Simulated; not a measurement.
# TiCo2: tests of the settings, part 4 of 4

The task, for TiCo2: test the mixing preconditioner.

DFT PBEsol, scalar-relativistic, plane waves, PAW.

**6. Mixing preconditioner: local-kerker**

input.yaml

```yaml
crystal:
  lattice:
    - [0.0, 3.352, 3.352]
    - [3.352, 0.0, 3.352]
    - [3.352, 3.352, 0.0]
  atoms:
    - { symbol: Ti, position: [0.5, 0.5, 0.5], spin: -0.31 }
    - { symbol: Ti, position: [0.75, 0.75, 0.75], spin: -0.31 }
    - { symbol: Co, position: [0.125, 0.125, 0.125], spin: 0.82 }
    - { symbol: Co, position: [0.625, 0.125, 0.125], spin: 0.82 }
    - { symbol: Co, position: [0.125, 0.125, 0.625], spin: 0.82 }
    - { symbol: Co, position: [0.125, 0.625, 0.125], spin: 0.82 }
basis:
  ecutwfc: 420
kpoints:
  mp_grid: { grid: [10, 10, 10] }
hamiltonian:
  xc: pbesol
scf:
  occupations: { method: gaussian, width: 0.1 }
  mixing: { preconditioner: local_kerker }
  max_iter: 120
  lower_state_search: "off"
  initial_density: { chi_scale: 0, normalization: atom }
output:
  forces: true
  stress: true
  eigenvalues: true
  populations: true
magnetization:
  spin_polarized: true
```

The run is started by

```bash
> dft run input.yaml --threads 1 --pin off --max-ram 2560MiB --backend cpu --events-out ev --progress --plain --runs-dir out
```

The program printed:

```text
Warning: RAYON_NUM_THREADS=1 ignored (pool sized by the plan → 1); use --threads N
Engine: dft, x86_64-unknown-linux-gnu
Pseudopotentials: kind: paw
Pseudopotential: Ti, paw, valence charge 12, recommended cutoff 420 eV (normal), Ti.paw
Pseudopotential: Co, paw, valence charge 17, recommended cutoff 420 eV (normal), Co.paw
Functional definition: PBEsol
  exchange = pbesol_x
  correlation = pbesol_c
Crystal: 6 atoms, lattice volume = 75.326 Å³
Basis set: ecut = 420 eV, 1459 PW (Γ), exchange–correlation on 64×64×64 points (8 copies of the dense FFT grid, shifted against one another)
Bands: 58, of which v1, the nominal top of the filled ones, is band 46 counted from 1 (45 counted from 0)
Symmetry: 48 space group operations
Space group: Fd-3m (ITA 227), of the structure as read, at distance tolerance 4.2e-5 Å
Magnetic group: BNS 227.128 (UNI 1630), of the structure as read, at distance tolerance 4.2e-5 Å
k-points: 47 of 1000
Non-local potential: Ti, projectors of the file, l = 0: 3, l = 1: 2, l = 2: 3, l = 3: 1
Non-local potential: Co, projectors of the file, l = 0: 3, l = 1: 2, l = 2: 3, l = 3: 1
PAW form: soft (Blöchl's): semilocal exchange-correlation on the pseudo side does not see the compensation charge
PAW frozen core: Ti, regenerated for the run's functional, and the local potential with it (the file was generated under x = pbe(κ = 0.804, μ = 0.2195149727645171), c = pbe(β = 0.06672455060314922))
PAW frozen core: Co, regenerated for the run's functional, and the local potential with it (the file was generated under x = pbe(κ = 0.804, μ = 0.2195149727645171), c = pbe(β = 0.06672455060314922))
PAW one-centre angular grid: Ti, 590 points (default); XC on 64 Gauss nodes
PAW one-centre angular grid: Co, 590 points (default); XC on 64 Gauss nodes
Initial density: superposition of atomic densities (neutral atoms: chi_scale 0, normalization atom)
Starting moments: Σ|m| = 3.9 μB on 6 of 6 sites
Initial wavefunctions: pseudopotential atomic-orbital guess
Functional: x = pbesol(κ = 0.804, μ = 0.12345679012345678), c = pbesol(β = 0.046)
spin=Collinear: local-Kerker preconditioning applied to the charge; magnetization (m = ρ↑ − ρ↓) channel mixes plain (no charge-response kernel on spin).
SCF iter   1: F=—  HF=-25325.859631 eV  |F-HF|=—  |Δ(HF+E_count)|=         —  Δρ=1.07e-1 (↑5.87e-2 ↓1.07e-1)  dr2=3.74e1  dr2_m=5.53e-1  M=1.583 μB ∫|m|=2.220 μB  β_m=0.30  ethr=3.10e-3  ⟨swp⟩=3.7  Hψ=15552  notcnv=0
SCF iter   2: F=—  HF=-25324.060287 eV  |F-HF|=—  |Δ(HF+E_count)|=    1.80e0  Δρ=1.43e-1 (↑1.11e-1 ↓1.43e-1)  dr2=3.56e1  dr2_m=2.47e-1  M=2.746 μB ∫|m|=3.674 μB  β_m=0.30  ethr=3.10e-3  ⟨swp⟩=3.0  Hψ=10295  notcnv=0  defer=379
SCF iter   3: F=—  HF=-25322.364291 eV  |F-HF|=—  |Δ(HF+E_count)|=    1.70e0  Δρ=4.52e-2 (↑2.52e-2 ↓4.52e-2)  dr2=7.18e0  dr2_m=1.46e-1  M=1.757 μB ∫|m|=2.691 μB  β_m=0.30  ethr=3.10e-3  ⟨swp⟩=3.0  Hψ=9186  notcnv=0  defer=358
SCF iter   4: F=—  HF=-25322.230708 eV  |F-HF|=—  |Δ(HF+E_count)|=   1.34e-1  Δρ=7.43e-2 (↑4.63e-2 ↓7.43e-2)  dr2=1.45e1  dr2_m=2.20e-1  M=2.574 μB ∫|m|=3.744 μB  β_m=1.00  ethr=3.10e-3  ⟨swp⟩=3.1  Hψ=9877  notcnv=0  defer=284
SCF iter   5: F=—  HF=-25321.738764 eV  |F-HF|=—  |Δ(HF+E_count)|=   4.92e-1  Δρ=3.33e-2 (↑1.20e-2 ↓3.33e-2)  dr2=1.77e0  dr2_m=1.82e-1  M=1.948 μB ∫|m|=3.172 μB  β_m=0.30  ethr=3.10e-3  ⟨swp⟩=2.9  Hψ=8520  notcnv=0  defer=277
SCF iter   6: F=—  HF=-25321.662846 eV  |F-HF|=—  |Δ(HF+E_count)|=   7.59e-2  Δρ=1.50e-2 (↑5.36e-3 ↓1.50e-2)  dr2=2.20e-1  dr2_m=4.75e-2  M=2.019 μB ∫|m|=3.302 μB  β_m=0.30  ethr=1.92e-3  ⟨swp⟩=2.0  Hψ=6537  notcnv=0  defer=330
SCF iter   7: F=—  HF=-25321.671663 eV  |F-HF|=—  |Δ(HF+E_count)|=   8.82e-3  Δρ=1.19e-2 (↑4.13e-3 ↓1.19e-2)  dr2=1.63e-1  dr2_m=2.39e-2  M=2.001 μB ∫|m|=3.308 μB  β_m=0.30  ethr=2.40e-4  ⟨swp⟩=1.0  Hψ=5178  notcnv=0  defer=333
SCF iter   8: F=—  HF=-25321.670564 eV  |F-HF|=—  |Δ(HF+E_count)|=   1.10e-3  Δρ=3.44e-3 (↑2.19e-3 ↓3.44e-3)  dr2=2.27e-3  dr2_m=5.23e-3  M=2.033 μB ∫|m|=3.375 μB  β_m=0.30  ethr=1.77e-4  ⟨swp⟩=2.0  Hψ=5873  notcnv=0  defer=333
SCF iter   9: F=—  HF=-25321.673501 eV  |F-HF|=—  |Δ(HF+E_count)|=   2.94e-3  Δρ=2.22e-3 (↑1.40e-3 ↓2.22e-3)  dr2=1.26e-3  dr2_m=2.12e-3  M=2.030 μB ∫|m|=3.392 μB  β_m=0.30  ethr=2.47e-6  ⟨swp⟩=1.2  Hψ=5181  notcnv=0  defer=331
SCF iter  10: F=—  HF=-25321.674968 eV  |F-HF|=—  |Δ(HF+E_count)|=   1.47e-3  Δρ=1.03e-3 (↑1.03e-3 ↓8.71e-4)  dr2=4.20e-5  dr2_m=6.15e-4  M=2.036 μB ∫|m|=3.414 μB  β_m=0.30  ethr=1.37e-6  ⟨swp⟩=1.5  Hψ=5414  notcnv=0  defer=331
Mixer restart at iter 10: flushing history
spin-set hold released at iteration 10 (site moments contracting): the magnetisation degrees of freedom join the quasi-Newton model from the next iteration; the mixer history was flushed
SCF iter  11: F=—  HF=-25321.675828 eV  |F-HF|=—  |Δ(HF+E_count)|=   8.60e-4  Δρ=6.26e-4 (↑6.26e-4 ↓6.09e-4)  dr2=1.56e-5  dr2_m=2.59e-4  M=2.035 μB ∫|m|=3.429 μB  β_m=0.65  ethr=4.57e-8  ⟨swp⟩=2.1  Hψ=9356  notcnv=0  defer=330
SCF iter  12: F=—  HF=-25321.677335 eV  |F-HF|=—  |Δ(HF+E_count)|=   1.51e-3  Δρ=3.14e-3 (↑5.31e-4 ↓3.14e-3)  dr2=1.03e-2  dr2_m=1.25e-3  M=2.060 μB ∫|m|=3.503 μB  β_m=0.65  ethr=1.69e-8  ⟨swp⟩=2.5  Hψ=10369  notcnv=0  defer=330  recentre
SCF iter  13: F=—  HF=-25321.676986 eV  |F-HF|=—  |Δ(HF+E_count)|=   3.49e-4  Δρ=1.29e-3 (↑6.64e-4 ↓1.29e-3)  dr2=3.14e-4  dr2_m=6.57e-4  M=2.050 μB ∫|m|=3.498 μB  β_m=0.34  ethr=1.69e-8  ⟨swp⟩=2.7  Hψ=10197  notcnv=0  defer=330
SCF iter  14: F=—  HF=-25321.677146 eV  |F-HF|=—  |Δ(HF+E_count)|=   1.60e-4  Δρ=7.88e-4 (↑7.51e-4 ↓7.88e-4)  dr2=1.15e-4  dr2_m=3.88e-4  M=2.063 μB ∫|m|=3.533 μB  β_m=0.09  ethr=1.69e-8  ⟨swp⟩=2.1  Hψ=9408  notcnv=0  defer=330
SCF iter  15: F=—  HF=-25321.677131 eV  |F-HF|=—  |Δ(HF+E_count)|=   1.45e-5  Δρ=4.48e-4 (↑4.48e-4 ↓4.23e-4)  dr2=2.80e-5  dr2_m=1.24e-4  M=2.075 μB ∫|m|=3.557 μB  β_m=0.27  ethr=1.69e-8  ⟨swp⟩=2.0  Hψ=9525  notcnv=0  defer=330
SCF iter  16: F=—  HF=-25321.677639 eV  |F-HF|=—  |Δ(HF+E_count)|=   5.08e-4  Δρ=1.74e-4 (↑1.62e-4 ↓1.74e-4)  dr2=7.94e-7  dr2_m=1.91e-5  M=2.129 μB ∫|m|=3.696 μB  β_m=0.55  ethr=1.69e-8  ⟨swp⟩=3.0  Hψ=11171  notcnv=0  defer=330
SCF iter  17: F=—  HF=-25321.677794 eV  |F-HF|=—  |Δ(HF+E_count)|=   1.55e-4  Δρ=7.54e-5 (↑7.54e-5 ↓3.37e-5)  dr2=1.56e-6  dr2_m=1.82e-6  M=2.173 μB ∫|m|=3.813 μB  β_m=0.78  ethr=8.63e-10  ⟨swp⟩=3.7  Hψ=12953  notcnv=0  defer=330
SCF iter  18: F=—  HF=-25321.677795 eV  |F-HF|=—  |Δ(HF+E_count)|=   9.06e-7  Δρ=4.04e-5 (↑4.04e-5 ↓2.91e-5)  dr2=3.36e-7  dr2_m=7.93e-7  M=2.168 μB ∫|m|=3.799 μB  β_m=0.83  ethr=8.63e-10  ⟨swp⟩=2.4  Hψ=9662  notcnv=0  defer=330
SCF iter  19: F=—  HF=-25321.677796 eV  |F-HF|=—  |Δ(HF+E_count)|=   7.79e-7  Δρ=2.08e-5 (↑2.08e-5 ↓7.76e-6)  dr2=4.22e-7  dr2_m=8.44e-8  M=2.171 μB ∫|m|=3.805 μB  β_m=0.92  ethr=3.65e-10  ⟨swp⟩=2.0  Hψ=8248  notcnv=0  defer=330
SCF iter  20: F=—  HF=-25321.677796 eV  |F-HF|=—  |Δ(HF+E_count)|=   9.67e-8  Δρ=1.65e-5 (↑4.46e-6 ↓1.65e-5)  dr2=2.01e-7  dr2_m=5.10e-8  M=2.172 μB ∫|m|=3.808 μB  β_m=0.72  ethr=3.65e-10  ⟨swp⟩=2.0  Hψ=6847  notcnv=0  defer=330
SCF iter  21: F=-25321.677796 eV  HF=-25321.677796 eV  |F-HF|=3.78e-8  |Δ(HF+E_count)|=   1.02e-8  Δρ=6.31e-6 (↑2.30e-6 ↓6.31e-6)  dr2=4.21e-8  dr2_m=5.18e-9  M=2.173 μB ∫|m|=3.809 μB  ethr=1.09e-10  ⟨swp⟩=9.2  Hψ=18161  notcnv=0
SCF 1 converged in 21 iterations: F = -25321.677796 eV  dr2 = 4.21e-8
SCF converged after 21 iterations
Magnetization: 2.1725 μB (47.0863 up, 44.9137 down)
Absolute magnetization: 3.8086 μB (∫|ρ↑−ρ↓|, with the PAW one-centre terms)
Spin contamination: 0.2583 ħ² per cell (⟨S²⟩ above its minimum at these occupations)
Per-site moments (μB) at R_I (Å): [(-0.28434238327151573, 1.1464742744061027), (-0.2843423832715162, 1.1464742744061027), (0.7435381571610828, 0.9777165463466391), (0.7435381571610834, 0.9777165463466391), (0.743538157161084, 0.9777165463466391), (0.743538157161083, 0.9777165463466391)]
Free energy (F): -25321.677796 eV
Harris-Foulkes:  -25321.677796 eV  (|F-HF|=3.78e-8)
Internal energy: -25321.635069 eV  (E = F + TS)
E sigma→0 (E₀):  -25321.656433 eV
Entropy (-TS):   -0.042727 eV (-7.121 meV/atom)
Fermi energy:    16.864256 eV
--- Per-component energies (eV) ---
  E_band       = -1330.589404
  E_kinetic    = 2366.411793
  E_local      = -14360.385528  (includes V_loc(G=0)·N_el)
  E_nonlocal   = 1828.490315
  E_hartree    = 6090.615772
  E_xc         = -827.787825
  E_vxc        = -1065.556860  (∫ρ·V_xc dr)
  E_paw        = -7969.124421  (= ΣΔE_a)
  E_vpaw       = -2280.805034  (= ΣTr[D̂ρ^β])
  E_aug_tail   = 0.000459  (compensation charges beyond the density's cutoff)
  E_ewald      = -12450.888079
  E_core_change = 1.032446  (= ΣΔE_core)
  E_smearing   = -0.042727  (= −TS)
  E_closure    = -0.000000  (closes the sum)
  Σ components = -25321.677796   (vs F -25321.677796, Δ=0.00e0)
--- Forces (eV/Å), atoms counted from 1 ---
  atom   1  Ti    -0.00000000    -0.00000000     0.00000000
  atom   2  Ti    -0.00000000    -0.00000000    -0.00000000
  atom   3  Co     0.00000000    -0.00000000    -0.00000000
  atom   4  Co     0.00000000    -0.00000000     0.00000000
  atom   5  Co     0.00000000    -0.00000000    -0.00000000
  atom   6  Co     0.00000000     0.00000000    -0.00000000
  max |Σ_I F_I| component: 4.63e-18 eV/Å
--- Stress (GPa, compression-positive) ---
      -11.668520       0.000000      -0.000000
        0.000000     -11.668520       0.000000
       -0.000000      -0.000000     -11.668520
  P = ⅓ Tr σ = -11.6685 GPa (-116.685 kbar)
--- Band table (eV; the first three rows and the last of 94) ---
  k-point 0 ↑: bands = ["-78.3269", "-78.2589", "-78.2589", "-78.2589", "-42.0636", "-41.7967", "-41.7967", "-41.7967", "-41.6999", "-41.6999", "-41.5580", "-41.5580", "-41.5580", "-41.5459", "-41.5459", "-41.5459", "-39.9053", "-39.8218", "-16.3040", "-16.3040", "-16.3040", "-16.1181", "-16.1181", "-16.1181", "8.7391", "11.9417", "12.7265", "12.7265", "12.7265", "13.5150", "13.5150", "13.5150", "13.8014", "13.8014", "15.6877", "15.6877", "15.7269", "15.7269", "15.7269", "15.8190", "15.8190", "15.8583", "15.8583", "15.8583", "16.2135", "16.2135", "16.2135", "17.2136", "17.2136", "17.2136", "17.7852", "17.7852", "17.7852", "18.0505", "19.4434", "19.4434", "22.3897", "22.3897"]
  k-point 1 ↑: bands = ["-78.3256", "-78.2601", "-78.2589", "-78.2589", "-42.0565", "-41.7959", "-41.7937", "-41.7937", "-41.6984", "-41.6984", "-41.5665", "-41.5598", "-41.5598", "-41.5488", "-41.5488", "-41.5459", "-39.9035", "-39.8234", "-16.3060", "-16.3060", "-16.3033", "-16.1194", "-16.1161", "-16.1161", "8.8511", "11.9873", "12.7406", "12.7521", "12.7521", "13.4602", "13.5462", "13.5462", "13.8236", "13.8236", "15.4658", "15.4658", "15.5728", "15.6299", "15.6299", "15.8086", "15.8086", "15.8537", "15.9993", "15.9993", "16.1732", "16.3153", "16.3153", "17.2136", "17.2283", "17.2718", "17.2718", "17.7599", "17.7599", "18.5706", "19.4180", "19.4180", "21.7950", "22.3161"]
  k-point 2 ↑: bands = ["-78.3222", "-78.2636", "-78.2589", "-78.2589", "-42.0370", "-41.7928", "-41.7856", "-41.7856", "-41.6931", "-41.6931", "-41.5905", "-41.5697", "-41.5697", "-41.5525", "-41.5525", "-41.5459", "-39.8985", "-39.8277", "-16.3109", "-16.3109", "-16.3021", "-16.1222", "-16.1111", "-16.1111", "9.1784", "12.0979", "12.7828", "12.8232", "12.8232", "13.3098", "13.6355", "13.6355", "13.8928", "13.8928", "15.1891", "15.2310", "15.2310", "15.2923", "15.2923", "15.8223", "15.8223", "15.8416", "15.8554", "16.0729", "16.0729", "16.5982", "16.5982", "16.7912", "17.2135", "17.3306", "17.3306", "17.7465", "17.7465", "19.1361", "19.3654", "19.3654", "20.7985", "22.0537"]
  k-point 46 ↓: bands = ["-77.4100", "-77.4100", "-77.3753", "-77.3753", "-40.9964", "-40.9964", "-40.8660", "-40.8660", "-40.8123", "-40.8123", "-40.7984", "-40.7984", "-40.7380", "-40.7380", "-40.7091", "-40.7091", "-40.1094", "-40.1094", "-16.5997", "-16.5997", "-16.4663", "-16.4663", "-16.3322", "-16.3322", "11.9392", "11.9392", "12.9719", "12.9719", "14.0290", "14.0290", "14.1671", "14.1671", "14.4271", "14.4271", "14.7460", "14.7460", "15.1302", "15.1302", "15.3183", "15.3183", "15.6276", "15.6276", "16.2417", "16.2417", "16.9911", "16.9911", "17.3266", "17.3266", "17.7320", "17.7320", "18.1227", "18.1227", "18.9082", "18.9082", "18.9887", "18.9887", "19.1746", "19.1746"]
--- Löwdin populations: 6 sites ---
  site symbol       q [e]    m [muB]
     0     Ti     11.7696    -0.3500
     1     Ti     11.7696    -0.3500
     2     Co     16.8324     0.7437
     3     Co     16.8324     0.7437
     4     Co     16.8324     0.7437
     5     Co     16.8324     0.7437
  spilling = 0.012297 (of n_electrons = 92.000000)
```

Run time: 27 s. Hardware: 1 thread of Intel Xeon 6975P-C (Granite Rapids), shared host; peak memory 0.6 GiB.

Read-out: -4220.2761 eV/atom at zero smearing, pressure -11.67 GPa and no gap on the mesh. Site moments in spheres: Ti -0.28 (×2), Co +0.74 (×4) μB; cell moment 2.17 μB.

**7. What the mixing preconditioner changes**

Each run starts from the atoms' densities, without the program's better default start.

```
mixing preconditioner  converged  SCF cycles  energy above the lowest (meV/atom)  CPU time
                 none        yes          44                                0.00      51 s
               kerker        yes          22                                0.00      31 s
                 ldos        yes          30                                0.00      38 s
         local-kerker        yes          21                                0.00      27 s
```

The times were taken beside other jobs on the same host; read them as orders of magnitude.

Residual dr2 (eV) at cycles 1, 3, 5 and 9:

```
mixing preconditioner        1        3        5        9
                 none  3.7e+01  1.3e+01  1.1e+01  7.0e-04
               kerker  3.7e+01  7.3e+00  1.2e+01  1.0e-03
                 ldos  3.7e+01  1.7e-01  5.4e-01  1.2e-04
         local-kerker  3.7e+01  7.2e+00  1.8e+00  1.3e-03
```

**8. Outcome**

What follows sums up all 4 parts.

| quantity | value |
| --- | --- |
| fewest cycles, mixing preconditioner | 21 with local-kerker |

For the mixing preconditioner, the fewest cycles, 21, come with local-kerker; the most, 44, with none. All converged runs end on the same energy: here the setting changes the path, not the answer. The listed cell is far from this method's equilibrium (-11.7 GPa, forces up to 0.00 eV/Å), so its values are not those of the relaxed crystal.
